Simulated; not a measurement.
# C2H4BNO: a short trajectory

What does C2H4BNO do in its first 25 fs at constant energy, with the temperature set to 1000 K?

Program: an electronic-structure code, Gaussian basis. Level of theory: r2SCAN/6-31G* with D3(BJ) dispersion. These are calculated values, not measurements.

## Step 1: Structure used throughout

The geometry comes from an earlier relaxation with PBE0-D4 in a triple-zeta def2 set; it is a stationary point, not always the lowest conformer.

SMILES `N=C1BCO1`, 9 atoms, charge 0, spin multiplicity 1.

Atoms are counted from 1 here; the program's logs count them from 0.

Bond lengths: N1–C2 1.258 Å, N1–H6 1.016 Å, C2–B3 1.584 Å, C2–O5 1.378 Å, B3–C4 1.567 Å, B3–H7 1.188 Å, C4–O5 1.463 Å, C4–H8 1.095 Å, C4–H9 1.095 Å. Angles: C2–N1–H6 109.6°, N1–C2–B3 145.5°, N1–C2–O5 122.5°, B3–C2–O5 92.0°, C2–B3–C4 83.4°, C2–B3–H7 138.0°, C4–B3–H7 138.6°, B3–C4–O5 89.6°, B3–C4–H8 117.6°, B3–C4–H9 117.6°, O5–C4–H8 111.0°, O5–C4–H9 111.0°, H8–C4–H9 108.6°, C2–O5–C4 95.0°.

## Step 2: Dynamics

Input file in.yaml:

```yaml
crystal:
  periodic: [false, false, false]
  atoms:
    - {symbol: N, position_ang: [0.814599, 1.980707, 0.219013]}
    - {symbol: C, position_ang: [0.355623, 0.812122, 0.137039]}
    - {symbol: B, position_ang: [-0.325170, -0.259051, -0.810993]}
    - {symbol: C, position_ang: [-0.278327, -1.157688, 0.471738]}
    - {symbol: O, position_ang: [0.349688, -0.058301, 1.205318]}
    - {symbol: H, position_ang: [0.721356, 2.448128, -0.678797]}
    - {symbol: H, position_ang: [-0.688917, -0.335512, -1.939587]}
    - {symbol: H, position_ang: [0.372311, -2.037672, 0.450878]}
    - {symbol: H, position_ang: [-1.232562, -1.439235, 0.928192]}
basis:
  gaussian: {orbitals: "6-31G*"}
hamiltonian: {xc: {name: r2SCAN}, dispersion: d3bj}
md: {timestep: 0.5 fs, n_steps: 50, ensemble: nve, temperature: 1000, initial_velocities: maxwell_boltzmann, seed: 678}
```

Started as:

```bash
$ dft run in.yaml --threads 2 --pin off --events-out ev --progress --plain --max-ram 4352MiB
```

The program printed:

```text
Warning: the engine holds no damping parameters fitted to this dispersion correction and functional, so the run takes those fitted to r2scan beside the three-body term, which d3bj leaves out (hamiltonian.dispersion, under Limitations)
Functional definition: r2SCAN
  name "r2SCAN"
  cite "Furness, Kaplan, Ning, Perdew & Sun, J. Phys. Chem. Lett. 11, 8208 (2020) doi:10.1021/acs.jpclett.0c02405"
  cite "Furness, Kaplan, Ning, Perdew & Sun, J. Phys. Chem. Lett. 11, 9248 (2020) doi:10.1021/acs.jpclett.0c03077"
  parent r2scan
  parameter k0 = 0.174
  parameter k1 = 0.065
  parameter a1 = 4.9479
  exchange = r2scan_x(k0 = k0, k1 = k1, a1 = a1)
  correlation = r2scan_c
958 factors; their error is unknown
mean field evaluation 1: about -6340.4931 eV, gradient 5.4e1 eV
mean field evaluation 2: about -6289.0466 eV, gradient 1.2e2 eV
mean field evaluation 4: about -6346.1126 eV, gradient 1.5e1 eV
mean field evaluation 8: about -6346.6388 eV, gradient 1.3e-1 eV
mean field evaluation 16: about -6346.5682 eV, gradient 2.4e-3 eV
mean field -6346.56818820 eV, -233.2320790580 hartree, gradient 3.4e-5 eV, S^2 0.000000; 0 other end points of the search recorded, 0 dependent functions left out
the calculation of the forces begins
reference -6346.56819419 eV, -233.2320792781 hartree; 18, 18 occupied and 65, 65 virtual orbitals, 958 factors
md step     0: t =     0.00 fs  T =  1000.0 K  F+E_penalty+E_count = -6346.61044344 eV  E_kin = 0.904820 eV  conserved = -6345.70562345 eV  (29 SCF iters)
these checks for a lower state are left out or cut short: starts, cluster_reference, orbital_swaps, neighbouring_geometries, increment
958 factors; their error is unknown
mean field -6346.54642898 eV, -233.2312794213 hartree, gradient 1.1e-5 eV, S^2 0.000000; 0 other end points of the search recorded, 0 dependent functions left out
the calculation of the forces begins
reference -6346.54643495 eV, -233.2312796406 hartree; 18, 18 occupied and 65, 65 virtual orbitals, 958 factors
md step     1: t =     0.50 fs  T =   976.2 K  F+E_penalty+E_count = -6346.58867378 eV  E_kin = 0.883311 eV  conserved = -6345.70536316 eV  (33 SCF iters)
these checks for a lower state are left out or cut short: starts, cluster_reference, orbital_swaps, neighbouring_geometries, increment
958 factors; their error is unknown
mean field evaluation 32: about -6346.4933 eV, gradient 1.0e-5 eV
mean field -6346.49325614 eV, -233.2293253556 hartree, gradient 1.1e-5 eV, S^2 0.000000; 0 other end points of the search recorded, 0 dependent functions left out
the calculation of the forces begins
reference -6346.49326209 eV, -233.2293255743 hartree; 18, 18 occupied and 65, 65 virtual orbitals, 958 factors
md step     2: t =     1.00 fs  T =   918.4 K  F+E_penalty+E_count = -6346.53548099 eV  E_kin = 0.830995 eV  conserved = -6345.70448621 eV  (33 SCF iters)
[... from here on, the SCF cycles and remarks between the steps are left out ...]
md step     3: t =     1.50 fs  T =   841.8 K  F+E_penalty+E_count = -6346.46501312 eV  E_kin = 0.761701 eV  conserved = -6345.70331220 eV  (33 SCF iters)
md step     4: t =     2.00 fs  T =   766.2 K  F+E_penalty+E_count = -6346.39565254 eV  E_kin = 0.693270 eV  conserved = -6345.70238284 eV  (33 SCF iters)
md step     5: t =     2.50 fs  T =   707.0 K  F+E_penalty+E_count = -6346.34181688 eV  E_kin = 0.639686 eV  conserved = -6345.70213041 eV  (33 SCF iters)
md step     6: t =     3.00 fs  T =   668.6 K  F+E_penalty+E_count = -6346.30752214 eV  E_kin = 0.604946 eV  conserved = -6345.70257618 eV  (33 SCF iters)
md step     7: t =     3.50 fs  T =   644.0 K  F+E_penalty+E_count = -6346.28601238 eV  E_kin = 0.582660 eV  conserved = -6345.70335277 eV  (33 SCF iters)
md step     8: t =     4.00 fs  T =   620.2 K  F+E_penalty+E_count = -6346.26518852 eV  E_kin = 0.561192 eV  conserved = -6345.70399628 eV  (33 SCF iters)
md step     9: t =     4.50 fs  T =   586.2 K  F+E_penalty+E_count = -6346.23465130 eV  E_kin = 0.530432 eV  conserved = -6345.70421882 eV  (33 SCF iters)
md step    10: t =     5.00 fs  T =   537.4 K  F+E_penalty+E_count = -6346.19028199 eV  E_kin = 0.486295 eV  conserved = -6345.70398669 eV  (33 SCF iters)
md step    11: t =     5.50 fs  T =   477.0 K  F+E_penalty+E_count = -6346.13502212 eV  E_kin = 0.431581 eV  conserved = -6345.70344121 eV  (33 SCF iters)
md step    12: t =     6.00 fs  T =   413.4 K  F+E_penalty+E_count = -6346.07686625 eV  E_kin = 0.374080 eV  conserved = -6345.70278614 eV  (33 SCF iters)
md step    13: t =     6.50 fs  T =   357.6 K  F+E_penalty+E_count = -6346.02575077 eV  E_kin = 0.323543 eV  conserved = -6345.70220734 eV  (33 SCF iters)
md step    14: t =     7.00 fs  T =   319.1 K  F+E_penalty+E_count = -6345.99060422 eV  E_kin = 0.288766 eV  conserved = -6345.70183788 eV  (33 SCF iters)
md step    15: t =     7.50 fs  T =   304.4 K  F+E_penalty+E_count = -6345.97717481 eV  E_kin = 0.275424 eV  conserved = -6345.70175106 eV  (33 SCF iters)
md step    16: t =     8.00 fs  T =   314.8 K  F+E_penalty+E_count = -6345.98680747 eV  E_kin = 0.284843 eV  conserved = -6345.70196400 eV  (33 SCF iters)
md step    17: t =     8.50 fs  T =   346.7 K  F+E_penalty+E_count = -6346.01616268 eV  E_kin = 0.313727 eV  conserved = -6345.70243571 eV  (52 SCF iters)
md step    18: t =     9.00 fs  T =   392.2 K  F+E_penalty+E_count = -6346.05790503 eV  E_kin = 0.354845 eV  conserved = -6345.70305972 eV  (33 SCF iters)
md step    19: t =     9.50 fs  T =   440.7 K  F+E_penalty+E_count = -6346.10244115 eV  E_kin = 0.398775 eV  conserved = -6345.70366597 eV  (33 SCF iters)
md step    20: t =    10.00 fs  T =   482.5 K  F+E_penalty+E_count = -6346.14062024 eV  E_kin = 0.436566 eV  conserved = -6345.70405408 eV  (33 SCF iters)
md step    21: t =    10.50 fs  T =   511.4 K  F+E_penalty+E_count = -6346.16678153 eV  E_kin = 0.462698 eV  conserved = -6345.70408367 eV  (33 SCF iters)
md step    22: t =    11.00 fs  T =   527.1 K  F+E_penalty+E_count = -6346.18075634 eV  E_kin = 0.476971 eV  conserved = -6345.70378513 eV  (33 SCF iters)
md step    23: t =    11.50 fs  T =   534.8 K  F+E_penalty+E_count = -6346.18726273 eV  E_kin = 0.483884 eV  conserved = -6345.70337844 eV  (33 SCF iters)
md step    24: t =    12.00 fs  T =   540.9 K  F+E_penalty+E_count = -6346.19255109 eV  E_kin = 0.489427 eV  conserved = -6345.70312441 eV  (33 SCF iters)
md step    25: t =    12.50 fs  T =   549.7 K  F+E_penalty+E_count = -6346.20053181 eV  E_kin = 0.497413 eV  conserved = -6345.70311840 eV  (33 SCF iters)
md step    26: t =    13.00 fs  T =   561.5 K  F+E_penalty+E_count = -6346.21130742 eV  E_kin = 0.508055 eV  conserved = -6345.70325244 eV  (33 SCF iters)
md step    27: t =    13.50 fs  T =   574.0 K  F+E_penalty+E_count = -6346.22269915 eV  E_kin = 0.519337 eV  conserved = -6345.70336200 eV  (33 SCF iters)
md step    28: t =    14.00 fs  T =   585.0 K  F+E_penalty+E_count = -6346.23271764 eV  E_kin = 0.529347 eV  conserved = -6345.70337058 eV  (32 SCF iters)
md step    29: t =    14.50 fs  T =   594.1 K  F+E_penalty+E_count = -6346.24085244 eV  E_kin = 0.537548 eV  conserved = -6345.70330482 eV  (33 SCF iters)
md step    30: t =    15.00 fs  T =   601.9 K  F+E_penalty+E_count = -6346.24781303 eV  E_kin = 0.544581 eV  conserved = -6345.70323165 eV  (33 SCF iters)
md step    31: t =    15.50 fs  T =   609.4 K  F+E_penalty+E_count = -6346.25458064 eV  E_kin = 0.551382 eV  conserved = -6345.70319910 eV  (33 SCF iters)
md step    32: t =    16.00 fs  T =   617.2 K  F+E_penalty+E_count = -6346.26164181 eV  E_kin = 0.558421 eV  conserved = -6345.70322106 eV  (33 SCF iters)
md step    33: t =    16.50 fs  T =   624.9 K  F+E_penalty+E_count = -6346.26870127 eV  E_kin = 0.565413 eV  conserved = -6345.70328782 eV  (33 SCF iters)
md step    34: t =    17.00 fs  T =   631.5 K  F+E_penalty+E_count = -6346.27474016 eV  E_kin = 0.571351 eV  conserved = -6345.70338883 eV  (33 SCF iters)
md step    35: t =    17.50 fs  T =   635.1 K  F+E_penalty+E_count = -6346.27814712 eV  E_kin = 0.574628 eV  conserved = -6345.70351881 eV  (33 SCF iters)
md step    36: t =    18.00 fs  T =   633.5 K  F+E_penalty+E_count = -6346.27683367 eV  E_kin = 0.573169 eV  conserved = -6345.70366460 eV  (33 SCF iters)
md step    37: t =    18.50 fs  T =   624.1 K  F+E_penalty+E_count = -6346.26850589 eV  E_kin = 0.564720 eV  conserved = -6345.70378629 eV  (33 SCF iters)
md step    38: t =    19.00 fs  T =   605.1 K  F+E_penalty+E_count = -6346.25135452 eV  E_kin = 0.547544 eV  conserved = -6345.70381021 eV  (33 SCF iters)
md step    39: t =    19.50 fs  T =   576.4 K  F+E_penalty+E_count = -6346.22521528 eV  E_kin = 0.521559 eV  conserved = -6345.70365654 eV  (33 SCF iters)
md step    40: t =    20.00 fs  T =   540.9 K  F+E_penalty+E_count = -6346.19272631 eV  E_kin = 0.489417 eV  conserved = -6345.70330912 eV  (33 SCF iters)
md step    41: t =    20.50 fs  T =   504.6 K  F+E_penalty+E_count = -6346.15943973 eV  E_kin = 0.456556 eV  conserved = -6345.70288404 eV  (33 SCF iters)
md step    42: t =    21.00 fs  T =   474.5 K  F+E_penalty+E_count = -6346.13196438 eV  E_kin = 0.429361 eV  conserved = -6345.70260360 eV  (33 SCF iters)
md step    43: t =    21.50 fs  T =   455.3 K  F+E_penalty+E_count = -6346.11463132 eV  E_kin = 0.411991 eV  conserved = -6345.70264012 eV  (33 SCF iters)
md step    44: t =    22.00 fs  T =   446.5 K  F+E_penalty+E_count = -6346.10698104 eV  E_kin = 0.404028 eV  conserved = -6345.70295348 eV  (33 SCF iters)
md step    45: t =    22.50 fs  T =   443.2 K  F+E_penalty+E_count = -6346.10435123 eV  E_kin = 0.401038 eV  conserved = -6345.70331295 eV  (33 SCF iters)
md step    46: t =    23.00 fs  T =   439.6 K  F+E_penalty+E_count = -6346.10123532 eV  E_kin = 0.397738 eV  conserved = -6345.70349703 eV  (33 SCF iters)
md step    47: t =    23.50 fs  T =   432.3 K  F+E_penalty+E_count = -6346.09459002 eV  E_kin = 0.391131 eV  conserved = -6345.70345859 eV  (33 SCF iters)
md step    48: t =    24.00 fs  T =   421.5 K  F+E_penalty+E_count = -6346.08468858 eV  E_kin = 0.381379 eV  conserved = -6345.70330923 eV  (33 SCF iters)
md step    49: t =    24.50 fs  T =   409.4 K  F+E_penalty+E_count = -6346.07364578 eV  E_kin = 0.370469 eV  conserved = -6345.70317699 eV  (52 SCF iters)
these checks for a lower state are left out or cut short: starts, cluster_reference, orbital_swaps, neighbouring_geometries, increment
958 factors; their error is unknown
mean field -6346.02121255 eV, -233.2119780736 hartree, gradient 1.0e-5 eV, S^2 0.000000; 0 other end points of the search recorded, 0 dependent functions left out
the calculation of the forces begins
reference -6346.02121843 eV, -233.2119782898 hartree; 18, 18 occupied and 65, 65 virtual orbitals, 958 factors
958 factors; their error is unknown
mean field evaluation 448: about -6346.0212 eV, gradient 6.9e-5 eV
mean field -6346.02121255 eV, -233.2119780736 hartree, gradient 1.0e-5 eV, S^2 0.000000; 1 other end points of the search recorded, 0 dependent functions left out
the calculation of the forces begins
reference -6346.02121843 eV, -233.2119782898 hartree; 18, 18 occupied and 65, 65 virtual orbitals, 958 factors
md step    50: t =    25.00 fs  T =   398.4 K  F+E_penalty+E_count = -6346.06358659 eV  E_kin = 0.360492 eV  conserved = -6345.70309429 eV  (53 SCF iters)
Total energy: -6346.06359247 eV, -233.2135355071 hartree
Atom 0 at     0.772752     2.060187     0.219813 Å, force    -1.300660    -2.396599    -0.996339 eV/Å
Atom 1 at     0.333158     0.803080     0.185833 Å, force     0.184738     3.199484    -1.893201 eV/Å
Atom 2 at    -0.282703    -0.257662    -0.840179 Å, force     1.442178    -0.872247     1.556760 eV/Å
Atom 3 at    -0.401136    -1.190713     0.485240 Å, force     0.915109     1.669723    -0.332974 eV/Å
Atom 4 at     0.479263    -0.100714     1.165980 Å, force    -0.437624    -1.377855     0.750932 eV/Å
Atom 5 at     0.496326     2.439697    -0.735337 Å, force     0.439936    -0.393015     1.308217 eV/Å
Atom 6 at    -0.090002    -0.503207    -1.969158 Å, force    -0.436523     0.101067    -0.685863 eV/Å
Atom 7 at    -0.051240    -2.183253     0.774850 Å, force     0.349411    -0.014826    -0.520777 eV/Å
Atom 8 at    -1.382388    -1.062441     0.874268 Å, force    -1.156567     0.084267     0.813245 eV/Å
Dipole moment:    -0.515315    -0.532037    -0.462613 e Å
```

It took 94 s on 2 threads of Arm Neoverse V2, shared host.

## Step 3: Frames and traces

Every 4 steps, with energies from the start:

```csv
time (fs),T (K),potential (meV),conserved (meV),B3–H7 (Å)
0.0,1000,0.0,0.00,1.188
2.0,766,214.8,3.24,1.130
4.0,620,345.3,1.63,1.138
6.0,413,533.6,2.84,1.198
8.0,315,623.6,3.66,1.245
10.0,482,469.8,1.57,1.240
12.0,541,417.9,2.50,1.191
14.0,585,377.7,2.25,1.149
16.0,617,348.8,2.40,1.164
18.0,633,333.6,1.96,1.223
20.0,541,417.7,2.31,1.269
22.0,447,503.5,2.67,1.263
24.0,421,525.8,2.31,1.206
```

Positions (Å) and forces (eV/Å) at 25.0 fs:

```xyz
9

N     0.773    2.060    0.220   -1.301   -2.397   -0.996
C     0.333    0.803    0.186    0.185    3.199   -1.893
B    -0.283   -0.258   -0.840    1.442   -0.872    1.557
C    -0.401   -1.191    0.485    0.915    1.670   -0.333
O     0.479   -0.101    1.166   -0.438   -1.378    0.751
H     0.496    2.440   -0.735    0.440   -0.393    1.308
H    -0.090   -0.503   -1.969   -0.437    0.101   -0.686
H    -0.051   -2.183    0.775    0.349   -0.015   -0.521
H    -1.382   -1.062    0.874   -1.157    0.084    0.813
```

## Step 4: Results

```
                              quantity                          value
                                length             50 steps of 0.5 fs
     temperature, first and last frame                    1000, 398 K
              temperature, second half  mean 538 K, from 398 to 635 K
                swing of the potential                        633 meV
largest change of the conserved energy                       3.87 meV
                        range of B3–H7               1.124 to 1.273 Å
```

What this shows: From 1000 K at the start the temperature swings between 304 and 1000 K: with 9 atoms it has no steady value yet; starting near a minimum, about half of the kinetic energy flows into the potential. The conserved energy moves by 3.87 meV, 0.6 % of the potential's swing, so the step is short enough for this stretch. B3–H7 swings most, by 0.15 Å; no bond breaks. A run of 25 fs gives no averages.
